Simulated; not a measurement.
Crystal: TePb2S.

```
Pb Te S
1.0
     2.22198    1.28286    7.25989
    -2.22198    1.28286    7.25989
     0.00000   -2.56572    7.25989
Pb Te S
2 1 1
Direct
  0.25829 0.25829 0.25829
  0.74171 0.74171 0.74171
  0.50000 0.50000 0.50000
  0.00000 0.00000 0.00000
```

The cell comes from a database or a generator and needn't be the stable form of this composition.

| Quantity | Value |
| --- | --- |
| Program | unnamed code |
| Task | single point |
| Functional | PBEsol |
| Potentials or basis | built-in PAW |
| Cutoff | 420 eV (not typed: the program's choice for these potentials) |
| k mesh | 7 × 7 × 7 |
| Occupations | fermi-dirac, width 0.05 eV |
| Spin | no spin polarisation |

On this cell: pressure -2.6 GPa; largest force 0.038 eV/Å; band gap on the k mesh 0.67 eV, direct.

The same run follows on a disturbed copy (atoms moved at random, drawn with an rms of 0.05 Å):

```
Pb Te S
1.0
     2.22198    1.28286    7.25989
    -2.22198    1.28286    7.25989
     0.00000   -2.56572    7.25989
Pb Te S
2 1 1
Direct
  0.25477 0.28110 0.24008
  0.74612 0.75062 0.72604
  0.50777 0.50992 0.48438
  0.00236 0.00126 0.99287
```

What changes?

The energy moves by +1.1 meV/atom; pressure -2.6 GPa; largest force 0.133 eV/Å; band gap on the k mesh 0.68 eV, direct.

Forces in eV/Å, atoms in the order of the input:
```
Pb   0.047 -0.004 -0.034
Pb  -0.047  0.021  0.051
Te   0.003 -0.072 -0.112
S   -0.003  0.055  0.095
```

Caveats: odd divisions of the mesh miss points on the zone boundary, where band edges often lie, so the gap on the mesh can be too wide; spin-orbit coupling is left out, which as a rule narrows the gap of such compounds by several tenths of an eV; the PAW data sets come from PBE, with cores solved anew for the run's functional, which leaves a small shift of forces and pressure.

A k mesh can miss the band edges.

Of two timed runs behind this (PBEsol single point; inputs of 4 atoms), the shorter needed 6.1 s of wall time and the longer 34 s, on one thread of Intel Xeon at 2.3 GHz. Launch command: `dft run input.yaml --threads 1 --pin off --max-ram 3584MiB --backend cpu --events-out ev --progress --plain --runs-dir out`. The hosts were shared with other jobs. The program was a development build.
